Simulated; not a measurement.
# AgB2: response to strain, part 2 of 2

AgB2 is deformed so: zz strain of +1 %. What stress and forces result, by LAPW, PAW and all-electron datasets made for the crystal?

DFT PBEsol; a database cell (COD). «Crystal datasets» are all-electron PAW datasets made for this crystal. The steps go on from the part before.

## 5. All-electron PAW on datasets made for the crystal

The input, input.yaml:

```yaml
crystal:
  lattice:
    - [3.0000016405, 0.0, 0.0]
    - [-1.5000008203, 2.5980776321, 0.0]
    - [0.0, 0.0, 3.2724]
  atoms:
    - { symbol: Ag, position: [0.0, 0.0, 0.0] }
    - { symbol: B, position: [0.3333333333, 0.6666666667, 0.5] }
    - { symbol: B, position: [0.6666666667, 0.3333333333, 0.5] }
kpoints:
  mp_grid: { grid: [16, 16, 13] }
scf:
  occupations: { method: fermi_dirac, width: 0.05 }
hamiltonian:
  xc: pbesol
  pseudopotentials: { kind: all_electron, datasets: crystal }
output:
  forces: true
  stress: true
  eigenvalues: true
  efg: { contact_densities: true }
```

Run with:

```console
> dft run input.yaml --threads 1 --pin off --max-ram 4096MiB --backend cpu --events-out ev --progress --plain --runs-dir out
```

The program printed:

```text
hamiltonian.pseudopotentials.datasets: crystal makes datasets for this crystal and solves the spheres of its atoms anew in each pass: cutoff 360.0 eV, the density's 1440.0 eV; for an error of 0.50 meV an atom under PBE, 1.5 meV for the cell; an energy difference from a run of another recipe may be off by several times the error for the cell, under r2SCAN by more, where some 0.1 meV an atom stays at smaller errors; B in spheres of 0.863 Å, 3 of its electrons in bands; Ag in spheres of 1.376 Å, 11 of its electrons in bands, 8 on its site; only band paths and densities of states list, in semicore columns, the levels of the semicore shells that are solved separately: 4s of Ag, 4p of Ag
Ag: output.efg is read without spin–orbit coupling, which moves field gradients at and beside such atoms by some per cent and up to a factor of two; PAW files take it under magnetization.noncollinear and magnetization.spin_orbit
Engine: dft
Pseudopotentials: kind: all_electron
Pseudopotential: Ag, paw, valence charge 19, recommended cutoff 360 eV (normal), Koelling and Harmon's equation, gaussian nucleus
Pseudopotential: B, paw, valence charge 3, recommended cutoff 360 eV (normal), Koelling and Harmon's equation, gaussian nucleus
Functional definition: PBEsol
  exchange = pbesol_x
  correlation = pbesol_c
Crystal: 3 atoms, lattice volume = 25.506 Å³
Basis set: ecut = 360 eV, 395 PW (Γ), exchange–correlation on 40×40×48 points (8 copies of the dense FFT grid, shifted against one another)
Bands: 13, of which v1, the nominal top of the filled ones, is band 9 counted from 1 (8 counted from 0)
Symmetry: 24 space group operations
Space group: P6/mmm (ITA 191), of the structure as read, at distance tolerance 2.9e-5 Å
k-points: 210 of 3328
Non-local potential: Ag, projectors of the file, l = 0: 1, l = 1: 1, l = 2: 2
Non-local potential: B, projectors of the file, l = 0: 1, l = 1: 1
PAW form: soft (Blöchl's): semilocal exchange-correlation on the pseudo side does not see the compensation charge
PAW one-centre angular grid: Ag, 590 points (default); XC on its mesh's 1875 points in the sphere
PAW one-centre angular grid: B, 110 points (default); XC on its mesh's 1927 points in the sphere
Initial density: superposition of atomic densities (neutral atoms: chi_scale 0, normalization atom)
Initial wavefunctions: pseudopotential atomic-orbital guess
Functional: x = pbesol(κ = 0.804, μ = 0.12345679012345678), c = pbesol(β = 0.046)
iter 1 solved again at ethr=9.04e-2 eV; its pass at ethr=1.00e-1 eV (dr2=1.54e1 eV) is discarded
SCF iter   1: F=—  HF=-145935.462125 eV  |F-HF|=—  |Δ(HF+E_count)|=         —  Δρ=1.98e-1  dr2=1.63e1  ethr=9.04e-2  ⟨swp⟩=2.0  Hψ=14899  notcnv=0
preconditioner: auto → none  [metal: Δε(μ)=0.018 eV  Ē_g=11.257 eV  σ=0.050 eV  W_gap=0.09  n_scr=8 (ndim 8)  ℏωp=30.3 eV  f_vac=0.000  D(μ)=1.24/eV (n_scr^D=8)  sad-step TF]
SCF iter   2: F=—  HF=-145932.393611 eV  |F-HF|=—  |Δ(HF+E_count)|=    3.07e0  Δρ=7.00e-2  dr2=2.18e0  ethr=9.04e-2  ⟨swp⟩=2.9  Hψ=5739  notcnv=0  defer=8
iter 3 solved again at ethr=1.08e-4 eV; its pass at ethr=1.28e-2 eV (dr2=1.84e-2 eV) is discarded
SCF iter   3: F=—  HF=-145931.370818 eV  |F-HF|=—  |Δ(HF+E_count)|=    1.02e0  Δρ=1.01e-2  dr2=1.85e-2  ethr=1.08e-4  ⟨swp⟩=3.0  Hψ=14025  notcnv=1  defer=47
SCF iter   4: F=—  HF=-145931.416323 eV  |F-HF|=—  |Δ(HF+E_count)|=   4.55e-2  Δρ=1.17e-2  dr2=3.44e-2  ethr=1.08e-4  ⟨swp⟩=3.2  Hψ=7402  notcnv=1  defer=13
SCF iter   5: F=—  HF=-145931.432594 eV  |F-HF|=—  |Δ(HF+E_count)|=   1.63e-2  Δρ=4.74e-3  dr2=5.21e-3  ethr=1.08e-4  ⟨swp⟩=3.3  Hψ=6414  notcnv=0  defer=5
SCF iter   6: F=—  HF=-145931.433660 eV  |F-HF|=—  |Δ(HF+E_count)|=   1.07e-3  Δρ=5.81e-4  dr2=1.12e-4  ethr=3.06e-5  ⟨swp⟩=2.5  Hψ=6758  notcnv=0  defer=6
SCF iter   7: F=—  HF=-145931.433641 eV  |F-HF|=—  |Δ(HF+E_count)|=   1.86e-5  Δρ=1.47e-4  dr2=7.17e-6  ethr=6.59e-7  ⟨swp⟩=3.0  Hψ=6992  notcnv=0
SCF iter   8: F=-145931.433650 eV  HF=-145931.433650 eV  |F-HF|=1.10e-8  |Δ(HF+E_count)|=   8.39e-6  Δρ=1.01e-5  dr2=1.30e-8  ethr=4.22e-8  ⟨swp⟩=2.6  Hψ=4696  notcnv=0
SCF 1 converged in 8 iterations: F = -145931.433653 eV  dr2 = 1.30e-8
  Residual-converged pass: ⟨swp⟩=4.0  Hψ=7463  notcnv=0  max |occ|·‖R‖ = 6.4e-6 eV (tolerance 6.5e-6 eV)  dr2=1.05e-8  dr2_onsite=3.03e-8  max |Δocc| = 6.5e-9
SCF converged after 8 iterations
Free energy (F): -145931.433653 eV
Harris-Foulkes:  -145931.433653 eV  (|F-HF|=1.10e-8)
Internal energy: -145931.421787 eV  (E = F + TS)
E sigma→0 (E₀):  -145931.427720 eV
Entropy (-TS):   -0.011866 eV (-3.955 meV/atom)
Past the cutoff: the bands carry plane waves up to 1.75 times it, of which those up to 1.5 times it add -0.000234 eV an atom, each by itself; the spheres take 0.000135 eV an atom off the energy for waves past 1.75 times it
By the cutoff:   a pressure is off by up to 0.007 GPa (1.2 times the spheres' own share and the shells' term, over an atom's volume, and 0.004 GPa: a bound that held against runs at twice the plane waves)
Past the cutoffs: a stress includes 0.0013 GPa for waves and charges beyond them, in addition to the slope of what the spheres take
In the spheres:  the bands' charges fall short by 2.3e-7 e at most (sound up to 1e-3), those of shells solved beside the bands by 7.2e-8 e (sound up to 5e-4)
Fermi energy:    19.367524 eV
--- Per-component energies (eV) ---
  The terms above E_closure are by the made datasets' own strengths, without shells solved beside the bands.
--- Forces (eV/Å), atoms counted from 1 ---
  atom   1  Ag     0.00000000     0.00000000     0.00000000
  atom   2  B      0.00000000     0.00000000     0.00000000
  atom   3  B     -0.00000000     0.00000000     0.00000000
  max |Σ_I F_I| component: 2.78e-17 eV/Å
--- Stress (GPa, compression-positive) ---
       33.420134       0.000000       0.000000
        0.000000      33.420134       0.000000
        0.000000       0.000000      63.412816
  P = ⅓ Tr σ = 43.4177 GPa (434.177 kbar)
  It holds what live shells' own plane waves past their cutoff add
--- PAW observables at the nuclei: V_zz in 10²¹ V/m², potentials from the cell's mean, atoms counted from 1 ---
  atom   1  Ag V_zz =    -7.298969   η = 0.0000   by run symmetry: allowed
            electrostatic potential = -7480.922487 V   contact ρ = 946984.496914 e/Å³
  atom   2  B  V_zz =    +2.649622   η = 0.0000   by run symmetry: allowed
            electrostatic potential = -334.924905 V   contact ρ = 482.328241 e/Å³
  atom   3  B  V_zz =    +2.649622   η = 0.0000   by run symmetry: allowed
            electrostatic potential = -334.924905 V   contact ρ = 482.328241 e/Å³
--- Band table (eV; the first three rows and the last of 210) ---
  k-point 0: bands = ["5.0436", "12.2534", "12.8330", "12.8330", "14.3461", "14.3461", "16.0208", "20.4491", "20.4491", "24.7913", "25.0080"]
  k-point 1: bands = ["5.1204", "12.1971", "12.8610", "12.8610", "14.3006", "14.3006", "15.8198", "20.3775", "20.3775", "25.1648", "25.1648"]
  k-point 2: bands = ["5.3470", "11.9962", "12.9409", "12.9409", "14.1784", "14.1784", "15.3646", "20.1791", "20.1791", "25.6126", "25.6126"]
  k-point 209: bands = ["9.3533", "9.8681", "12.5611", "12.7778", "13.0328", "14.8259", "17.7970", "17.9033", "18.6809", "19.8213", "22.6046"]
```

It took 17 s on 1 thread of Arm Neoverse V2, shared host; peak memory 0.63 GiB.

This run gives: pressure 43.42 GPa; no gap; Vzz Ag1 -7.30 (η = 0.00), B2 2.65 (η = 0.00) (10²¹ V/m²).

## 6. Side by side

Stress (GPa, compression positive):

| method | xx | yy | zz | yz | xz | xy |
| --- | --- | --- | --- | --- | --- | --- |
| LAPW | 33.42 | 33.42 | 63.41 | 0.00 | 0.00 | 0.00 |
| PAW | 33.49 | 33.49 | 63.46 | 0.00 | 0.00 | 0.00 |
| crystal datasets | 33.42 | 33.42 | 63.41 | 0.00 | 0.00 | 0.00 |

| method | pressure (GPa) | Vzz Ag1 (10²¹ V/m²) | Vzz B2 (10²¹ V/m²) | SCF cycles, by the record's count |
| --- | --- | --- | --- | --- |
| LAPW | 43.41 | – | – | 8 |
| PAW | 43.48 | -7.31 | 2.63 | 6 |
| crystal datasets | 43.42 | -7.30 | 2.65 | 8 |

## 7. Results

The summary covers parts 1 to 2.

```
                                 quantity                                              value
                                 pressure  LAPW 43.41, PAW 43.48, crystal datasets 43.42 GPa
largest shear or deviatoric stress (LAPW)                                          20.00 GPa
```

In words: The largest part of the stress beyond the pressure is 20.00 GPa in size, in the zz component; the atoms are carried along and not relaxed. No run of the undeformed cell stands beside it, so pressure and stress hold what the given cell had before the change, as far as its symmetry allows. PAW: stress within 0.08 GPa of LAPW. Crystal datasets: stress within 0.01 GPa of LAPW.
